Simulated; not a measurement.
**AgBr: stress in a strained cell**

AgBr is deformed so: equal xy, yz and zx engineering shear strains of -3 %. What stress and forces result, by LAPW, PAW and all-electron datasets made for the crystal?

Program: an electronic-structure code. Level of theory: DFT PBE, scalar-relativistic. These are calculated values, not measurements.

## 1. Starting point

Symmetry: Fm-3m, No. 225, cubic system. Conventional cell: a = 5.772 Å, b = 5.772 Å, c = 5.772 Å, α = 90.00°, β = 90.00°, γ = 90.00°. Ag (site symmetry m-3m) has 6 Br at 2.89 Å as nearest neighbours. Br (site symmetry m-3m) has 6 Ag at 2.89 Å as nearest neighbours.

Coordinates:

```
CELL_PARAMETERS angstrom
0.00000 2.88605 2.88605
2.88605 0.00000 2.88605
2.88605 2.88605 0.00000
ATOMIC_POSITIONS crystal
Ag 0.50000 0.50000 0.50000
Br 0.00000 0.00000 0.00000
```

Atoms are numbered in the order of the input: Ag1, Br2.

## 2. The deformed structure

Space group Fm-3m before, R-3m after.

## 3. LAPW, all electrons

File input.yaml:

```yaml
crystal:
  lattice:
    - [-0.0865815, 2.84275925, 2.84275925]
    - [2.84275925, -0.0865815, 2.84275925]
    - [2.84275925, 2.84275925, -0.0865815]
  atoms:
    - { symbol: Ag, position: [0.5, 0.5, 0.5] }
    - { symbol: Br, position: [0.0, 0.0, 0.0] }
kpoints:
  mp_grid: { grid: [7, 7, 7] }
  band_path:
    path:
      - [0.0, 0.0, 0.0]
      - [0.5, 0.5, 0.5]
      - [0.2579113083, 0.5, 0.7420886917]
      - [-0.2579113083, 0.2579113083, 0.5]
      - [0.0, 0.0, 0.5]
      - [0.0, 0.0, 0.0]
      - [-0.3789556542, 0.0, 0.3789556542]
      - [0.0, 0.3789556542, 0.6210443458]
      - [0.0, 0.5, 0.5]
    npoints: 5
scf:
  occupations: { method: fermi_dirac, width: 0.03 }
hamiltonian:
  xc: pbe
  pseudopotentials: { kind: all_electron, lapw: { basis_error: 0.0005 } }
output:
  forces: true
  stress: true
  eigenvalues: true
```

The run is started by

```
$ dft run input.yaml --threads 1 --pin off --max-ram 3072MiB --backend cpu --events-out ev --progress --plain --runs-dir out
```

Output (excerpt; [...] marks lines left out):

```text
LAPW: plane waves up to 7.750 Å⁻¹, error target 5.0e-4 eV per atom; small_component_spin mean_spin; Br in spheres of 1.364 Å, 25 of its electrons in bands, Dirac shells []; Ag in spheres of 1.523 Å, 19 of its electrons in bands, Dirac shells []
[...]
Pseudopotentials: kind: all_electron
Pseudopotential: Ag, LAPW, valence charge 19, Koelling and Harmon's equation, gaussian nucleus
Pseudopotential: Br, LAPW, valence charge 25, Koelling and Harmon's equation, gaussian nucleus
Functional definition: PBE
[...]
Crystal: 2 atoms, lattice volume = 48.045 Å³
Basis set: ecut = 228.82077144271014 eV, 367 PW (Γ), exchange–correlation at level 2
Bands: 27, of which v1, the nominal top of the filled ones, is band 22 counted from 1 (21 counted from 0)
Symmetry: 12 space group operations
Space group: R-3m (ITA 166), of the structure as read, at distance tolerance 3.6e-5 Å
k-points: 44 of 343
[...]
SCF iter   1: F=—  HF=-215582.194398 eV  |F-HF|=—  |Δ(HF+E_count)|=         —  Δρ=1.51e-2  dr2=2.35e-1  ethr=5.32e-4  ⟨swp⟩=2.5  Hψ=7575  notcnv=0
[...]
SCF iter   7: F=-215582.075892 eV  HF=-215582.075892 eV  |F-HF|=2.33e-8  |Δ(HF+E_count)|=   1.45e-6  Δρ=4.07e-6  dr2=8.55e-9  ethr=1.88e-9  ⟨swp⟩=3.0  Hψ=3627  notcnv=0
[...]
NSCF: frozen V_eff on 41 k-points
SCF converged after 7 iterations
Free energy (F): -215582.075892 eV
[...]
E sigma→0 (E₀):  -215582.075892 eV
Entropy (-TS):   -0.000000 eV (-0.000 meV/atom)
Fermi energy:    10.123212 eV
[...]
--- Forces (eV/Å), atoms counted from 1 ---
  atom   1  Ag    -0.00000000    -0.00000000    -0.00000000
  atom   2  Br     0.00000000     0.00000000    -0.00000000
[...]
--- Stress (GPa, compression-positive) ---
        1.514810       0.198993       0.198993
        0.198993       1.514810       0.198993
        0.198993       0.198993       1.514810
  P = ⅓ Tr σ = 1.5148 GPa (15.148 kbar)
--- Band table (eV; the first three rows and the last of 44) ---
  k-point 0: bands = ["-222.0842", "-157.5038", "-157.5038", "-157.4913", "-80.2774", "-50.7989", "-50.7989", "-50.7899", "-50.7899", "-50.7863", "-43.8083", "-43.8046", "-43.8046", "-5.2061", "7.0104", "7.0104", "7.0521", "7.0521", "7.0791", "7.8281", "7.8281", "8.0446", "10.4401", [...]
[...]
```

It took 13 s on 1 thread of Intel Xeon Platinum 8375C at 2.90GHz (Ice Lake), shared host; peak memory 0.37 GiB.

Read from it: pressure 1.51 GPa; gap 0.65 eV, indirect from L to Γ.

## 4. Frozen-core PAW

File input.yaml:

```yaml
crystal:
  lattice:
    - [-0.0865815, 2.84275925, 2.84275925]
    - [2.84275925, -0.0865815, 2.84275925]
    - [2.84275925, 2.84275925, -0.0865815]
  atoms:
    - { symbol: Ag, position: [0.5, 0.5, 0.5] }
    - { symbol: Br, position: [0.0, 0.0, 0.0] }
kpoints:
  mp_grid: { grid: [7, 7, 7] }
scf:
  occupations: { method: fermi_dirac, width: 0.03 }
hamiltonian:
  xc: pbe
  pseudopotentials: { kind: paw }
output:
  forces: true
  stress: true
  eigenvalues: true
  efg: { contact_densities: true }
  write_density: true
  write_potential: true
  elf: true
  volumetric_format: npy
```

The run is started by

```
$ dft run input.yaml --threads 1 --pin off --max-ram 3072MiB --backend cpu --events-out ev --progress --plain --runs-dir out
```

Output (excerpt; [...] marks lines left out):

```text
Ag: output.efg is read without spin–orbit coupling, which moves field gradients at and beside such atoms by some per cent and up to a factor of two; PAW files take it under magnetization.noncollinear and magnetization.spin_orbit
[...]
Pseudopotentials: kind: paw
Pseudopotential: Ag, paw, valence charge 19, recommended cutoff 420 eV (normal)
Pseudopotential: Br, paw, valence charge 7, recommended cutoff 420 eV (normal)
[... 1 set-up line as earlier in the session ...]
[...]
Crystal: 2 atoms, lattice volume = 48.045 Å³
Basis set: ecut = 420 eV, 923 PW (Γ), exchange–correlation on 54×54×54 points (8 copies of the dense FFT grid, shifted against one another)
Bands: 17, of which v1, the nominal top of the filled ones, is band 13 counted from 1 (12 counted from 0)
[... 2 set-up lines as earlier in the session ...]
k-points: 44 of 343
[...]
  atom   1  Ag    -0.00000000    -0.00000000    -0.00000000
  atom   2  Br     0.00000000     0.00000000     0.00000000
[...]
--- Stress (GPa, compression-positive) ---
        1.515337       0.198742       0.198742
        0.198742       1.515337       0.198742
        0.198742       0.198742       1.515337
  P = ⅓ Tr σ = 1.5153 GPa (15.153 kbar)
--- PAW observables at the nuclei: V_zz in 10²¹ V/m², potentials from the cell's mean, atoms counted from 1 ---
  atom   1  Ag V_zz =    +0.621359   η = 0.0000   by run symmetry: allowed
            electrostatic potential = -7476.015574 V   contact ρ = 948351.637359 e/Å³
  atom   2  Br V_zz =    -2.915121   η = 0.0000   by run symmetry: allowed
            electrostatic potential = -4909.771860 V   contact ρ = 293247.379242 e/Å³
--- Band table (eV; the first three rows and the last of 44) ---
  k-point 0: bands = ["-82.1041", "-45.6373", "-45.6332", "-45.6332", "-7.0367", "5.1786", "5.1786", "5.2201", "5.2201", "5.2473", "5.9968", "5.9968", "6.2132", "8.6078", "17.6825", "17.6825", "18.2531"]
[...]
```

It took 3.3 s on 1 thread of Intel Xeon Platinum 8375C at 2.90GHz (Ice Lake), shared host; peak memory 0.41 GiB.

This run gives: pressure 1.52 GPa; gap on the k mesh 0.72 eV (an odd mesh misses the zone boundary); Vzz Ag1 0.62 (η = 0.00), Br2 -2.92 (η = 0.00) (10²¹ V/m²).

The fields are shown in the conventional cell of this run's space group, carried over from its grid by interpolation.

Density in a lattice plane of the grid's cell (edges 4.14 and 9.70 Å, at 0.000 of the third edge), which holds Ag and Br.

Values in e/Å³, 12 rows by 6 columns:
```
 0.96  0.50  0.13  0.09  0.13  0.50
 0.08  0.07  0.12  0.24  0.12  0.07
 0.02  0.04  0.12  0.22  0.12  0.04
 0.06  0.07  0.17  0.31  0.17  0.07
 2.04  0.48  0.13  0.14  0.13  0.48
19.72  4.01  0.13  0.05  0.13  4.01
 2.04  0.48  0.13  0.14  0.13  0.48
 0.06  0.07  0.17  0.31  0.17  0.07
 0.02  0.04  0.12  0.22  0.12  0.04
 0.08  0.07  0.12  0.24  0.12  0.07
 0.96  0.50  0.13  0.09  0.13  0.50
 0.07  1.09  0.18  0.05  0.18  1.09
```
Columns run along the first of these edges and rows up along the second, over one cell in 6 and 12 even steps from the bottom left corner. Atoms in the plane (fractional): Ag at (0.00, 0.50), Br at (0.00, 0.00).

ELF in the same plane.

Values, 12 rows by 6 columns:
```
0.86 0.81 0.16 0.09 0.16 0.81
0.28 0.10 0.10 0.15 0.10 0.10
0.01 0.04 0.15 0.20 0.15 0.04
0.07 0.08 0.51 0.72 0.51 0.08
0.43 0.22 0.15 0.45 0.15 0.22
0.87 0.51 0.10 0.04 0.10 0.51
0.43 0.22 0.15 0.45 0.15 0.22
0.07 0.08 0.51 0.72 0.51 0.08
0.01 0.04 0.15 0.20 0.15 0.04
0.28 0.10 0.10 0.15 0.10 0.10
0.86 0.81 0.16 0.09 0.16 0.81
0.01 0.76 0.51 0.04 0.51 0.76
```
Columns run along the first of these edges and rows up along the second, over one cell in 6 and 12 even steps from the bottom left corner. Atoms in the plane (fractional): Ag at (0.00, 0.50), Br at (0.00, 0.00).

Both are smooth fields of the valence electrons: close to the nuclei they are not physical.

Outside the cores ELF peaks at 0.88 in the shell around Br, 0.9 Å from Br.

## 5. All-electron PAW on datasets made for the crystal

Changes to input.yaml since step 4:

```diff
@@ -14,3 +14,3 @@
   xc: pbe
-  pseudopotentials: { kind: paw }
+  pseudopotentials: { kind: all_electron, datasets: crystal }
 output:
@@ -20,5 +20 @@
   efg: { contact_densities: true }
-  write_density: true
-  write_potential: true
-  elf: true
-  volumetric_format: npy
```

The run is started by

```
$ dft run input.yaml --threads 1 --pin off --max-ram 3072MiB --backend cpu --events-out ev --progress --plain --runs-dir out
```

Output (excerpt; [...] marks lines left out):

```text
[...]
Ag: output.efg is read without spin–orbit coupling, which moves field gradients at and beside such atoms by some per cent and up to a factor of two; PAW files take it under magnetization.noncollinear and magnetization.spin_orbit
[...]
[... 1 set-up line as earlier in the session ...]
Pseudopotential: Ag, paw, valence charge 19, recommended cutoff 260 eV (normal), Koelling and Harmon's equation, gaussian nucleus
Pseudopotential: Br, paw, valence charge 7, recommended cutoff 260 eV (normal), Koelling and Harmon's equation, gaussian nucleus
[... 1 set-up line as earlier in the session ...]
[...]
Crystal: 2 atoms, lattice volume = 48.045 Å³
Basis set: ecut = 260 eV, 471 PW (Γ), exchange–correlation on 48×48×48 points (8 copies of the dense FFT grid, shifted against one another)
Bands: 13, of which v1, the nominal top of the filled ones, is band 9 counted from 1 (8 counted from 0)
[... 1 set-up line as earlier in the session ...]
[...]
  atom   1  Ag     0.00000000     0.00000000     0.00000000
  atom   2  Br     0.00000000    -0.00000000     0.00000000
[...]
--- Stress (GPa, compression-positive) ---
        1.516447       0.198788       0.198788
        0.198788       1.516447       0.198788
        0.198788       0.198788       1.516447
  P = ⅓ Tr σ = 1.5164 GPa (15.164 kbar)
  It holds what live shells' own plane waves past their cutoff add
--- PAW observables at the nuclei: V_zz in 10²¹ V/m², potentials from the cell's mean, atoms counted from 1 ---
  atom   1  Ag V_zz =    +0.619608   η = 0.0000   by run symmetry: allowed
            electrostatic potential = -7475.953179 V   contact ρ = 948354.198459 e/Å³
  atom   2  Br V_zz =    -2.903827   η = 0.0000   by run symmetry: allowed
            electrostatic potential = -4909.667815 V   contact ρ = 293321.565217 e/Å³
--- Band table (eV; the first three rows and the last of 44) ---
  k-point 0: bands = ["-5.2061", "7.0106", "7.0106", "7.0521", "7.0521", "7.0793", "7.8282", "7.8282", "8.0445", "10.4402", "19.5155"]
[...]
```

It took 5.2 s on 1 thread of Intel Xeon Platinum 8375C at 2.90GHz (Ice Lake), shared host; peak memory 0.48 GiB.

Read from it: pressure 1.52 GPa; gap on the k mesh 0.72 eV (an odd mesh misses the zone boundary); Vzz Ag1 0.62 (η = 0.00), Br2 -2.90 (η = 0.00) (10²¹ V/m²).

## 6. Stress and forces compared

Stress (GPa, compression positive):

```csv
method,xx,yy,zz,yz,xz,xy
LAPW,1.51,1.51,1.51,0.20,0.20,0.20
PAW,1.52,1.52,1.52,0.20,0.20,0.20
crystal datasets,1.52,1.52,1.52,0.20,0.20,0.20
```

| method | pressure (GPa) | gap on the k mesh (eV) | Vzz Ag1 (10²¹ V/m²) | Vzz Br2 (10²¹ V/m²) | SCF cycles, all passes |
| --- | --- | --- | --- | --- | --- |
| LAPW | 1.51 | 0.72 | – | – | 7 |
| PAW | 1.52 | 0.72 | 0.62 | -2.92 | 6 |
| crystal datasets | 1.52 | 0.72 | 0.62 | -2.90 | 8 |

## 7. Outcome

| quantity | value |
| --- | --- |
| pressure | LAPW 1.51, PAW 1.52, crystal datasets 1.52 GPa |
| largest shear or deviatoric stress (LAPW) | 0.20 GPa |

**Reading.** The largest part of the stress beyond the pressure is 0.20 GPa in size; the atoms are carried along and not relaxed. No run of the undeformed cell stands beside it, so the pressure holds what the given cell had before the change. PAW: stress within 0.01 GPa of LAPW. Crystal datasets: stress within 0.01 GPa of LAPW.
